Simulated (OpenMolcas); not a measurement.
# Mn²⁺ among point charges: CASSCF and CASPT2 levels and susceptibility, part 2 of 2

Aim: the splitting of the states of Mn²⁺ in the field of 6 point charges, its lowest levels with spin-orbit coupling and its magnetic susceptibility.

OpenMolcas 26.06; ANO-RCC-VTZP, DKH2, active space 5 electrons in 5 orbitals (3d), orbitals: per spin and parity. Surroundings: 6 point charges of -1 e arranged as an octahedron (Oh), 2.22 Å from the ion. Earlier steps stand in the parts before.

## Step 7: CASPT2: IPEA 0.25, imaginary shift 0.1 (closed shells correlated: 3s 3p)

a.inp

```
>>> COPY JOB001 $Project.JobIph
&CASPT2
Multistate=1 1
Frozen=2 3
IPEA=0.25
Imaginary=0.1
MaxIter=60
WThr=0.0 0.3 0.05
PrWF=0.5
NoMix
>>> COPY JOB002 $Project.JobIph
&CASPT2
Multistate=24 1 2 3 4 5 6 7 8 9 10 11 12 13 14 15 16 17 18 19 20 21 22
23 24
NoMult
Frozen=2 3
IPEA=0.25
Imaginary=0.1
MaxIter=60
WThr=0.0 0.3 0.05
PrWF=0.5
NoMix
>>> COPY JOB003 $Project.JobIph
&CASPT2
Multistate=75 1 2 3 4 5 6 7 8 9 10 11 12 13 14 15 16 17 18 19 20 21 22
23 24 25 26 27 28 29 30 31 32 33 34 35 36 37 38 39 40 41 42 43 44 45 46
47 48 49 50 51 52 53 54 55 56 57 58 59 60 61 62 63 64 65 66 67 68 69 70
71 72 73 74 75
NoMult
Frozen=2 3
IPEA=0.25
Imaginary=0.1
MaxIter=60
WThr=0.0 0.3 0.05
PrWF=0.5
NoMix
```

What it wrote:

```text
Orbital specifications:
      -----------------------

      Symmetry species                           1   2
                                                ag  au
      Frozen orbitals                            2   3
      Inactive orbitals                          1   3
      Active orbitals                            5   0
      Secondary orbitals                        22  23
      Deleted orbitals                           0   0
      Number of basis functions                 30  29
Type of calculation                        SS-CASPT2
      Fock operator                              state-specific
      IPEA shift                                 0.25
      Real shift                                 0.00
      Imaginary shift                            0.10
      The input orbitals will be transformed to quasi-canonical
Reference energy:       -1159.4691136882
      E2 (Non-variational):      -0.4190201440
      Shift correction:          -0.0001217555
      E2 (Variational):          -0.4191418995
      Total energy:           -1159.8882555877
      Residual norm:              0.0000001579
      Reference weight:           0.94526
      Contributions to the CASPT2 correlation energy
      Active & Virtual Only:         -0.0791621752
      One Inactive Excited:          -0.2168293331
      Two Inactive Excited:          -0.1230286357
::    CASPT2 Root  1     Total energy:  -1159.88825559
Orbital specifications:
      -----------------------

      Symmetry species                           1   2
                                                ag  au
      Frozen orbitals                            2   3
      Inactive orbitals                          1   3
      Active orbitals                            5   0
      Secondary orbitals                        22  23
      Deleted orbitals                           0   0
      Number of basis functions                 30  29
Type of calculation                        SS-CASPT2
      Fock operator                              state-specific
      IPEA shift                                 0.25
      Real shift                                 0.00
      Imaginary shift                            0.10
      The input orbitals will be transformed to quasi-canonical
Reference energy:       -1159.3246337299
      E2 (Non-variational):      -0.4382261254
      Shift correction:          -0.0001807118
      E2 (Variational):          -0.4384068372
      Total energy:           -1159.7630405670
      Residual norm:              0.0000005241
      Reference weight:           0.93962
      Contributions to the CASPT2 correlation energy
      Active & Virtual Only:         -0.0912008066
      One Inactive Excited:          -0.2231940270
      Two Inactive Excited:          -0.1238312918
Reference energy:       -1159.3246337299
      E2 (Non-variational):      -0.4384995047
      Shift correction:          -0.0001722286
      E2 (Variational):          -0.4386717333
      Total energy:           -1159.7633054631
      Residual norm:              0.0000004628
      Reference weight:           0.93976
      Contributions to the CASPT2 correlation energy
      Active & Virtual Only:         -0.0913236312
      One Inactive Excited:          -0.2232917261
      Two Inactive Excited:          -0.1238841474
::    CASPT2 Root  1     Total energy:  -1159.76304057
::    CASPT2 Root  2     Total energy:  -1159.76330546
::    CASPT2 Root  3     Total energy:  -1159.76323324
::    CASPT2 Root  4     Total energy:  -1159.76220853
::    CASPT2 Root  5     Total energy:  -1159.76225812
::    CASPT2 Root  6     Total energy:  -1159.76221932
::    CASPT2 Root  7     Total energy:  -1159.76134763
::    CASPT2 Root  8     Total energy:  -1159.76150719
::    CASPT2 Root  9     Total energy:  -1159.76003699
::    CASPT2 Root 10     Total energy:  -1159.74221128
::    CASPT2 Root 11     Total energy:  -1159.74288933
::    CASPT2 Root 12     Total energy:  -1159.74284531
::    CASPT2 Root 13     Total energy:  -1159.73701061
::    CASPT2 Root 14     Total energy:  -1159.73694723
::    CASPT2 Root 15     Total energy:  -1159.73683259
::    CASPT2 Root 16     Total energy:  -1159.73535852
::    CASPT2 Root 17     Total energy:  -1159.73530416
::    CASPT2 Root 18     Total energy:  -1159.68155052
::    CASPT2 Root 19     Total energy:  -1159.68151147
::    CASPT2 Root 20     Total energy:  -1159.68149520
::    CASPT2 Root 21     Total energy:  -1159.67803611
::    CASPT2 Root 22     Total energy:  -1159.67798335
::    CASPT2 Root 23     Total energy:  -1159.67822118
::    CASPT2 Root 24     Total energy:  -1159.67812426
Orbital specifications:
      -----------------------

      Symmetry species                           1   2
                                                ag  au
      Frozen orbitals                            2   3
      Inactive orbitals                          1   3
      Active orbitals                            5   0
      Secondary orbitals                        22  23
      Deleted orbitals                           0   0
      Number of basis functions                 30  29
Type of calculation                        SS-CASPT2
      Fock operator                              state-specific
      IPEA shift                                 0.25
      Real shift                                 0.00
      Imaginary shift                            0.10
      The input orbitals will be transformed to quasi-canonical
Reference energy:       -1159.2629927448
      E2 (Non-variational):      -0.4424967131
      Shift correction:          -0.0001997959
      E2 (Variational):          -0.4426965090
      Total energy:           -1159.7056892538
      Residual norm:              0.0000001981
      Reference weight:           0.93798
      Contributions to the CASPT2 correlation energy
      Active & Virtual Only:         -0.0920801919
      One Inactive Excited:          -0.2326616236
      Two Inactive Excited:          -0.1177548975
Reference energy:       -1159.2629927448
      E2 (Non-variational):      -0.4424759748
      Shift correction:          -0.0002026244
      E2 (Variational):          -0.4426785992
      Total energy:           -1159.7056713441
      Residual norm:              0.0000002030
      Reference weight:           0.93793
      Contributions to the CASPT2 correlation energy
      Active & Virtual Only:         -0.0920753699
      One Inactive Excited:          -0.2326453267
      Two Inactive Excited:          -0.1177552781
::    CASPT2 Root  1     Total energy:  -1159.70568925
::    CASPT2 Root  2     Total energy:  -1159.70567134
::    CASPT2 Root  3     Total energy:  -1159.70566981
::    CASPT2 Root  4     Total energy:  -1159.70492785
::    CASPT2 Root  5     Total energy:  -1159.70601593
::    CASPT2 Root  6     Total energy:  -1159.70580563
::    CASPT2 Root  7     Total energy:  -1159.70594496
::    CASPT2 Root  8     Total energy:  -1159.70454507
::    CASPT2 Root  9     Total energy:  -1159.70457810
::    CASPT2 Root 10     Total energy:  -1159.70438792
::    CASPT2 Root 11     Total energy:  -1159.70370487
::    CASPT2 Root 12     Total energy:  -1159.70352887
::    CASPT2 Root 13     Total energy:  -1159.70223283
::    CASPT2 Root 14     Total energy:  -1159.69387005
::    CASPT2 Root 15     Total energy:  -1159.69378039
::    CASPT2 Root 16     Total energy:  -1159.69380241
::    CASPT2 Root 17     Total energy:  -1159.69121992
::    CASPT2 Root 18     Total energy:  -1159.69121869
::    CASPT2 Root 19     Total energy:  -1159.68529355
::    CASPT2 Root 20     Total energy:  -1159.68527807
::    CASPT2 Root 21     Total energy:  -1159.68533457
::    CASPT2 Root 22     Total energy:  -1159.68252486
::    CASPT2 Root 23     Total energy:  -1159.67950336
::    CASPT2 Root 24     Total energy:  -1159.67941338
::    CASPT2 Root 25     Total energy:  -1159.67944021
::    CASPT2 Root 26     Total energy:  -1159.66691249
::    CASPT2 Root 27     Total energy:  -1159.66685474
::    CASPT2 Root 28     Total energy:  -1159.66687533
::    CASPT2 Root 29     Total energy:  -1159.66511936
::    CASPT2 Root 30     Total energy:  -1159.66520522
```

Time for this run: 11 s (1 thread, shared host).

SS-CASPT2: lowest energy less the reference's lowest, -0.4191 hartree; reference weights 0.928 to 0.945.

States without spin-orbit coupling:

```tsv
state	degeneracy	E (cm-1)	free-ion L (%)
6A1	1	0	S (100)
4T1	3	27448	G (92)
4T2	3	27660	G (100)
4E	2	27836	G (100)
4A1	1	28141	G (100)
4T1	3	31957	P (92)
4T2	3	33212	D (99)
4E	2	33563	D (100)
2T2	3	40018	I (98)
2T2	3	40071	I (94)
2A2	1	40236	I (96)
2T1	3	40329	I (97)
2E	2	40524	I (99)
2A1	1	40827	I (100)
2T2	3	42674	D (65)
2E	2	43244	D (94)
2T1	3	44543	F (96)
2A2	1	45153	F (96)
4T1	3	45373	F (100)
2T2	3	45827	F (61)
4A2	1	46118	F (100)
4T2	3	46128	F (99)
2T1	3	48586	H (94)
2E	2	48963	H (84)
```

With spin-orbit coupling:

```json
{"E (cm-1)": "0", "Degeneracy": "6", "Label": "", "2S+1": "6", "g": ""}
{"E (cm-1)": "27430", "Degeneracy": "2", "Label": "Γ7", "2S+1": "4", "g": "2.23 2.23 2.23"}
{"E (cm-1)": "27430", "Degeneracy": "4", "Label": "Γ8", "2S+1": "4", "g": ""}
{"E (cm-1)": "27450", "Degeneracy": "4", "Label": "Γ8", "2S+1": "4", "g": ""}
{"E (cm-1)": "27470", "Degeneracy": "2", "Label": "Γ6", "2S+1": "4", "g": "2.88 2.88 2.88"}
{"E (cm-1)": "27620", "Degeneracy": "2", "Label": "Γ7", "2S+1": "4", "g": "1.72 1.72 1.72"}
{"E (cm-1)": "27650", "Degeneracy": "4", "Label": "Γ8", "2S+1": "4", "g": ""}
{"E (cm-1)": "27680", "Degeneracy": "2", "Label": "Γ6", "2S+1": "4", "g": "3.92 3.92 3.92"}
{"E (cm-1)": "27680", "Degeneracy": "4", "Label": "Γ8", "2S+1": "4", "g": ""}
{"E (cm-1)": "27830", "Degeneracy": "2", "Label": "Γ7", "2S+1": "4", "g": "2.19 2.19 2.19"}
{"E (cm-1)": "27840", "Degeneracy": "4", "Label": "Γ8", "2S+1": "4", "g": ""}
{"E (cm-1)": "27840", "Degeneracy": "2", "Label": "Γ6", "2S+1": "4", "g": "1.65 1.65 1.65"}
{"E (cm-1)": "28140", "Degeneracy": "4", "Label": "Γ8", "2S+1": "4", "g": ""}
{"E (cm-1)": "31780", "Degeneracy": "4", "Label": "Γ8", "2S+1": "4", "g": ""}
{"E (cm-1)": "31810", "Degeneracy": "2", "Label": "Γ7", "2S+1": "4", "g": "2.59 2.59 2.59"}
{"E (cm-1)": "31850", "Degeneracy": "4", "Label": "Γ8", "2S+1": "4", "g": ""}
{"E (cm-1)": "31930", "Degeneracy": "2", "Label": "Γ6", "2S+1": "4", "g": "2.62 2.62 2.62"}
{"E (cm-1)": "33190", "Degeneracy": "2", "Label": "Γ6", "2S+1": "4", "g": "1.81 1.81 1.81"}
{"E (cm-1)": "33260", "Degeneracy": "4", "Label": "Γ8", "2S+1": "4", "g": ""}
{"E (cm-1)": "33300", "Degeneracy": "2", "Label": "Γ7", "2S+1": "4", "g": "4.32 4.32 4.32"}
{"E (cm-1)": "33340", "Degeneracy": "4", "Label": "Γ8", "2S+1": "4", "g": ""}
{"E (cm-1)": "33590", "Degeneracy": "2", "Label": "Γ6", "2S+1": "4", "g": "1.46 1.46 1.46"}
{"E (cm-1)": "33640", "Degeneracy": "4", "Label": "Γ8", "2S+1": "4", "g": ""}
{"E (cm-1)": "33680", "Degeneracy": "2", "Label": "Γ7", "2S+1": "4", "g": "2.38 2.38 2.38"}
```

Powder χT (cm³ K/mol): 4.39 at 2 K, 4.39 at 5 K, 4.39 at 10 K, 4.39 at 20 K, 4.39 at 50 K, 4.39 at 100 K, 4.39 at 150 K, 4.39 at 200 K, 4.39 at 250 K, 4.39 at 300 K.

A ligand-field fit to the states below 45000 cm-1 gives 10Dq = 1347 cm-1, B = 884 cm-1 and C = 3593 cm-1 (C/B = 4.06), with a deviation of 869 cm-1.

## Step 8: The methods side by side

A. CASSCF
B. SS-CASPT2, IPEA 0.25, imaginary shift 0.1 (closed shells correlated: 3s 3p)

```tsv
method	ground state	first gap with spin-orbit (cm-1)	χT at 300 K
A	6A1	31691.3	4.39
B	6A1	27427.1	4.39
```

## Step 9: Results

What follows sums up all 2 parts.

```
                 quantity                                                                        value
                   method  SS-CASPT2, IPEA 0.25, imaginary shift 0.1 (closed shells correlated: 3s 3p)
   spin-free ground state                                              6A1, 1-fold in its orbital part
             lowest level                                                                       6-fold
               next level                                                                 27427.1 cm⁻¹
              χT at 300 K                                                               4.39 cm³ K/mol
effective moment at 300 K                                                                      5.92 μB
```

Cost by method:

```tsv
method	time of its own steps	time with the reference
A. CASSCF	31 s	31 s
B. SS-CASPT2, IPEA 0.25, imaginary shift 0.1, +3s 3p	11 s	42 s
```

Times are of one thread on a shared host.

The spin-free ground state (6A1) comes to 100 % from free-ion S terms and keeps the highest spin of the shell. χT at 300 K is 4.39, against 4.39 cm³ K/mol for the spin alone, as a half-filled shell (L = 0) has no orbital moment. An active space of the d shell alone favours high spin; real ions in strong fields can be low spin. A ligand-field fit to the states below 45000 cm-1 gives 10Dq = 1347 cm-1, B = 884 cm-1 and C = 3593 cm-1 (C/B = 4.06), with a deviation of 869 cm-1. CASPT2 does not keep the components of a term degenerate, and the means are used. The field of point charges can differ much from that of real complexes. With metal d orbitals alone active, the gaps between spin states are rough; where two lie within a few thousand cm-1, their order is open. This is an electrostatic model: the charges have no orbitals.

Timing: of two timed runs behind this, the shorter needed 11 s of wall time and the longer 31 s, on one thread (processor not recorded).
